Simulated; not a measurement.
# CH7NSiZn: a spread of methods and bases

How do the results and run time of CH7NSiZn respond when the settings are drawn wide?

Program: an electronic-structure code, Gaussian basis. Level of theory: the settings change from run to run. These are calculated values, not measurements.

### 1 The relaxed structure

The structure was relaxed beforehand with PBE0-D4 in a triple-zeta def2 set.

11 atoms, charge 0, spin multiplicity 1.

Atoms are counted from 1 here; the program's logs count them from 0.

Bond lengths: C1–Si2 1.885 Å, C1–H5 1.092 Å, C1–H6 1.092 Å, C1–H7 1.092 Å, Si2–Zn3 2.353 Å, Si2–H8 1.494 Å, Si2–H9 1.494 Å, Zn3–N4 1.824 Å, N4–H10 1.009 Å, N4–H11 1.008 Å. Angles: Si2–C1–H5 111.0°, Si2–C1–H6 110.9°, Si2–C1–H7 110.6°, H5–C1–H6 107.9°, H5–C1–H7 108.1°, H6–C1–H7 108.2°, C1–Si2–Zn3 113.9°, C1–Si2–H8 108.6°, C1–Si2–H9 108.6°, Zn3–Si2–H8 109.7°, Zn3–Si2–H9 109.9°, H8–Si2–H9 105.7°, Si2–Zn3–N4 176.8°, Zn3–N4–H10 121.6°, Zn3–N4–H11 121.6°, H10–N4–H11 109.1°.

Geometry (Å):

```xyz
11
CH7NSiZn
C    -1.3520    1.6287    0.1686
Si    0.3628    1.0753   -0.3852
Zn    0.7841   -1.2145   -0.0434
N     1.1983   -2.9771    0.1733
H    -2.1309    1.0905   -0.3758
H    -1.4972    1.4417    1.2348
H    -1.4881    2.6975   -0.0111
H     1.3843    1.8889    0.3414
H     0.5301    1.4133   -1.8310
H     1.4946   -3.3441    1.0648
H     0.7142   -3.7002   -0.3364
```

### 2 PBE0-DH/def2-SVP

Options: charge +1, multiplicity 2, atoms shaken by 0.08 Å, finite nuclei.

in.yaml

```yaml
crystal:
  periodic: [false, false, false]
  atoms:
    - {symbol: C, position_ang: [-1.296017, 1.669202, 0.193034]}
    - {symbol: Si, position_ang: [0.316267, 0.974167, -0.542590]}
    - {symbol: Zn, position_ang: [0.680384, -1.182667, -0.208323]}
    - {symbol: N, position_ang: [1.205917, -2.909131, 0.145757]}
    - {symbol: H, position_ang: [-2.093652, 1.078879, -0.383647]}
    - {symbol: H, position_ang: [-1.565330, 1.506947, 1.305525]}
    - {symbol: H, position_ang: [-1.325594, 2.578367, -0.065449]}
    - {symbol: H, position_ang: [1.460622, 1.826725, 0.384019]}
    - {symbol: H, position_ang: [0.429856, 1.460848, -1.713629]}
    - {symbol: H, position_ang: [1.493444, -3.204206, 0.934590]}
    - {symbol: H, position_ang: [0.724779, -3.808108, -0.298006]}
basis:
  gaussian: {orbitals: def2-SVP, nuclear_model: gaussian}
total_charge: 1
magnetization: {spin_polarized: true, initial_magnetization: 1}
hamiltonian: {xc: {name: PBE0-DH}}
```

Run with:

```bash
dft run in.yaml --threads 4 --pin off --events-out ev --progress --plain --max-ram 10444MiB
```

Output:

```text
Functional definition: PBE0-DH
  name "PBE0-DH"
  cite "Brémond & Adamo, J. Chem. Phys. 135, 024106 (2011) doi:10.1063/1.3604569"
  cite "Perdew, Burke & Ernzerhof, Phys. Rev. Lett. 77, 3865 (1996) doi:10.1103/PhysRevLett.77.3865"
  parameter a = 1/2
  parameter c = 1/8
  exchange = (1 - a)*pbe_x + a*exact_x
  correlation = (1 - c)*pbe_c + c*(mp2_os + mp2_ss)
1113 factors; integrals over basis functions are off by at most 1.1e-3 eV
mean field evaluation 1: about -58880.6063 eV, gradient 5.7e1 eV
mean field evaluation 2: about -58880.6643 eV, gradient 5.7e1 eV
mean field evaluation 4: about -58892.3857 eV, gradient 2.3e1 eV
mean field evaluation 8: about -58895.8312 eV, gradient 7.9e0 eV
mean field evaluation 16: about -58896.7037 eV, gradient 3.8e-2 eV
mean field evaluation 32: about -58868.5187 eV, gradient 4.7e1 eV
mean field -58896.70372846 eV, -2164.4139404014 hartree, gradient 2.5e-6 eV, S^2 0.755149; 3 other end points of the search recorded, 0 dependent functions left out
12 core orbitals not correlated, not the lowest: weight in the atoms' cores, before any rotation towards them, 1.000 or more for the frozen orbitals, at most 0.000 for the correlated occupied ones
reference -58896.70375148 eV, -2164.4139412472 hartree; 20, 19 occupied and 80, 81 virtual orbitals, 1113 factors
second order -24.85483666 eV of doubles, -0.00000000 eV of singles
Total energy: -58899.81060606 eV, -2164.5281160472 hartree
```

Run time: 13 s. Hardware: 4 threads of Intel Xeon at 2.50GHz, shared host.

⟨S²⟩ 0.755.

### 3 B3LYP5/def2-mTZVPP

Options: charge +1, multiplicity 2, atoms shaken by 0.15 Å, a point charge of 0.50 e beside it, high accuracy, the search for lower states set to full.

in.yaml

```yaml
crystal:
  periodic: [false, false, false]
  atoms:
    - {symbol: C, position_ang: [-1.319262, 1.917156, -0.000355]}
    - {symbol: Si, position_ang: [0.240704, 1.189721, -0.379322]}
    - {symbol: Zn, position_ang: [0.656853, -1.016103, -0.138841]}
    - {symbol: N, position_ang: [1.177825, -3.043916, 0.080872]}
    - {symbol: H, position_ang: [-2.384644, 1.078295, -0.481949]}
    - {symbol: H, position_ang: [-1.599358, 1.181216, 1.436461]}
    - {symbol: H, position_ang: [-1.294612, 2.698086, -0.028563]}
    - {symbol: H, position_ang: [1.450854, 1.912111, 0.397213]}
    - {symbol: H, position_ang: [0.324903, 1.173714, -2.012381]}
    - {symbol: H, position_ang: [1.565816, -3.368362, 0.938758]}
    - {symbol: H, position_ang: [0.763739, -3.483882, -0.367385]}
basis:
  gaussian: {orbitals: def2-mTZVPP, point_charges: [{charge: 0.50, position_ang: [6.059, 0.340, 0.895]}]}
total_charge: 1
magnetization: {spin_polarized: true, initial_magnetization: 1}
hamiltonian: {xc: {name: B3LYP5}}
accuracy: high
scf: {lower_state_search: full}
```

Same command.

Output, cut to the lines that bear on the results:

```text
Functional definition: B3LYP5
  name "B3LYP5"
  cite "Stephens, Devlin, Chabalowski & Frisch, J. Phys. Chem. 98, 11623 (1994) doi:10.1021/j100096a001"
  cite "Becke, Phys. Rev. A 38, 3098 (1988) doi:10.1103/PhysRevA.38.3098"
  cite "Lee, Yang & Parr, Phys. Rev. B 37, 785 (1988) doi:10.1103/PhysRevB.37.785"
  cite "Vosko, Wilk & Nusair, Can. J. Phys. 58, 1200 (1980) doi:10.1139/p80-159"
[...]
2932 factors; integrals over basis functions are off by at most 1.1e-7 eV
[...]
mean field -58916.06776281 eV, -2165.1255555381 hartree, gradient 1.4e-8 eV, S^2 0.758351; 10 other end points of the search recorded, 0 dependent functions left out
reference -58916.06780944 eV, -2165.1255572517 hartree; 32, 31 occupied and 106, 107 virtual orbitals, 2932 factors
Total energy: -58916.06780944 eV, -2165.1255572517 hartree
```

Wall time 72 s (4 threads of Intel Xeon at 2.50GHz, shared host); peak memory 0.97 GiB.

⟨S²⟩ 0.758.

### 4 wB97M-V/6-31G*

This run has charge +1, multiplicity 2, atoms shaken by 0.03 Å, density fitting with def2-universal-jkfit.

in.yaml

```yaml
crystal:
  periodic: [false, false, false]
  atoms:
    - {symbol: C, position_ang: [-1.389421, 1.662057, 0.174849]}
    - {symbol: Si, position_ang: [0.341726, 1.137638, -0.380163]}
    - {symbol: Zn, position_ang: [0.779103, -1.204925, -0.034210]}
    - {symbol: N, position_ang: [1.200353, -2.991641, 0.135932]}
    - {symbol: H, position_ang: [-2.114614, 1.074371, -0.358760]}
    - {symbol: H, position_ang: [-1.483757, 1.442073, 1.226778]}
    - {symbol: H, position_ang: [-1.488057, 2.689865, 0.009160]}
    - {symbol: H, position_ang: [1.404407, 1.907540, 0.382344]}
    - {symbol: H, position_ang: [0.495427, 1.383760, -1.838924]}
    - {symbol: H, position_ang: [1.432422, -3.357188, 1.059361]}
    - {symbol: H, position_ang: [0.678141, -3.735027, -0.287175]}
basis:
  gaussian: {orbitals: "6-31G*", fitting: {mean_field: def2-universal-jkfit}}
total_charge: 1
magnetization: {spin_polarized: true, initial_magnetization: 1}
hamiltonian: {xc: {name: wB97M-V}}
output: {forces: true}
```

Same command.

Output:

```text
Functional definition: wB97M-V
  name "wB97M-V"
  cite "Mardirossian & Head-Gordon, J. Chem. Phys. 144, 214110 (2016) doi:10.1063/1.4952647"
  cite "Becke, J. Chem. Phys. 107, 8554 (1997) doi:10.1063/1.475007"
  cite "Vydrov & Van Voorhis, J. Chem. Phys. 133, 244103 (2010) doi:10.1063/1.3521275"
  # Of w^i u^j: cxij and so on, Table III.
  parameter omega = 0.3/bohr
  parameter cx = 0.15
  parameter cx01 = 1.007
  parameter cx10 = 0.259
  parameter css00 = 0.443
  parameter css04 = -1.437
  parameter css10 = -4.535
  parameter css20 = -3.390
  parameter css43 = 4.278
  parameter cos00 = 1.000
  parameter cos10 = 1.358
  parameter cos20 = 2.924
  parameter cos21 = -8.812
  parameter cos60 = -1.390
  parameter cos61 = 9.142
  parameter b = 6.0
  parameter c = 0.01
  gx(w, u) = 1 - cx + cx01*u + cx10*w
  gss(w, u) = css00 + css04*u^4 + css10*w + css20*w^2 + css43*w^4*u^3
  gos(w, u) = cos00 + cos10*w + (cos20 + cos21*u)*w^2 + (cos60 + cos61*u)*w^6
  exchange = spin_sum(e_x_unif_sr(omega)*gx(b97_w, b97_u_x)) + cx*exact_x_sr(omega) + exact_x_lr(omega)
  correlation = spin_sum(e_c_pw_mod_same_spin*gss(b97_w, b97_u_same))
      + integral(e_c_pw_mod_opposite_spin*gos(b97_w_opposite, b97_u_opposite)) + vv10(b, c)
670 factors; integrals over basis functions are off by at most 2.6e-1 eV
670 factors; integrals over basis functions are off by at most 5.3e-7 eV
mean field evaluation 1: about -58902.5961 eV, gradient 5.5e1 eV
mean field evaluation 2: about -58885.6661 eV, gradient 7.7e1 eV
mean field evaluation 4: about -58915.5004 eV, gradient 4.8e0 eV
mean field evaluation 8: about -58915.8620 eV, gradient 1.7e0 eV
mean field evaluation 16: about -58916.0718 eV, gradient 2.8e-2 eV
mean field -58916.07182132 eV, -2165.1257046856 hartree, gradient 2.9e-5 eV, S^2 0.758244; 2 other end points of the search recorded, 0 dependent functions left out
the calculation of the forces begins
reference -58916.07187470 eV, -2165.1257066473 hartree; 32, 31 occupied and 67, 68 virtual orbitals, 670 factors
Total energy: -58916.07187470 eV, -2165.1257066473 hartree
Atom 0 at    -1.389421     1.662057     0.174849 Å, force     1.377171    -2.082670     0.224618 eV/Å
Atom 1 at     0.341726     1.137638    -0.380163 Å, force    -0.048992     0.529692     0.336783 eV/Å
Atom 2 at     0.779103    -1.204925    -0.034210 Å, force    -0.039818     1.996578    -0.549025 eV/Å
Atom 3 at     1.200353    -2.991641     0.135932 Å, force     0.143476    -0.614748     0.931908 eV/Å
Atom 4 at    -2.114614     1.074371    -0.358760 Å, force    -0.633519    -0.038847    -0.368484 eV/Å
Atom 5 at    -1.483757     1.442073     1.226778 Å, force    -0.218725     0.083256     0.560167 eV/Å
Atom 6 at    -1.488057     2.689865     0.009160 Å, force    -0.396363     1.769442    -0.347308 eV/Å
Atom 7 at     1.404407     1.907540     0.382344 Å, force    -0.311685    -0.536190    -0.311414 eV/Å
Atom 8 at     0.495427     1.383760    -1.838924 Å, force     0.162456    -0.257010     0.083062 eV/Å
Atom 9 at     1.432422    -3.357188     1.059361 Å, force     0.445443    -0.061238     0.324413 eV/Å
Atom 10 at     0.678141    -3.735027    -0.287175 Å, force    -0.479446    -0.788264    -0.884720 eV/Å
Dipole moment:     0.185693    -1.321313     0.242739 e Å
```

Wall time 16 s (4 threads of Intel Xeon at 2.50GHz, shared host).

Largest force 2.507 eV/Å, ⟨S²⟩ 0.758.

### 5 wB97/def2-SVP

Set apart from the defaults: atoms shaken by 0.03 Å.

in.yaml

```yaml
crystal:
  periodic: [false, false, false]
  atoms:
    - {symbol: C, position_ang: [-1.308058, 1.621626, 0.198480]}
    - {symbol: Si, position_ang: [0.382450, 1.056138, -0.388478]}
    - {symbol: Zn, position_ang: [0.765168, -1.133819, -0.092154]}
    - {symbol: N, position_ang: [1.165569, -2.996836, 0.228029]}
    - {symbol: H, position_ang: [-2.103720, 1.115942, -0.400654]}
    - {symbol: H, position_ang: [-1.467370, 1.422318, 1.249158]}
    - {symbol: H, position_ang: [-1.456734, 2.733500, 0.009684]}
    - {symbol: H, position_ang: [1.433252, 1.834590, 0.338865]}
    - {symbol: H, position_ang: [0.503950, 1.403039, -1.886011]}
    - {symbol: H, position_ang: [1.544610, -3.324365, 1.048670]}
    - {symbol: H, position_ang: [0.706437, -3.709896, -0.371400]}
basis:
  gaussian: {orbitals: def2-SVP}
hamiltonian: {xc: {name: wB97}}
```

Same command.

Output, cut to the lines that bear on the results:

```text
Functional definition: wB97
  name "wB97"
  cite "Chai & Head-Gordon, J. Chem. Phys. 128, 084106 (2008) doi:10.1063/1.2834918"
  cite "Becke, J. Chem. Phys. 107, 8554 (1997) doi:10.1063/1.475007"
[...]
  # The coefficients of nought are those of the uniform gas.
[...]
      + integral(e_c_pw_opposite_spin*poly(b97_u_opposite, 1, cos1, cos2, cos3, cos4))
1290 factors; their error is unknown
379 factors; integrals over basis functions are off by at most 5.5e-5 eV
[...]
mean field -58930.30724073 eV, -2165.6488467001 hartree, gradient 2.7e-5 eV, S^2 0.000000; 0 other end points of the search recorded, 0 dependent functions left out
reference -58930.30722861 eV, -2165.6488462544 hartree; 32, 32 occupied and 80, 80 virtual orbitals, 1290 factors
Total energy: -58930.30722861 eV, -2165.6488462544 hartree
```

Run time: 5.5 s. Hardware: 4 threads of Intel Xeon at 2.50GHz, shared host.

[end of part 1 of 2]
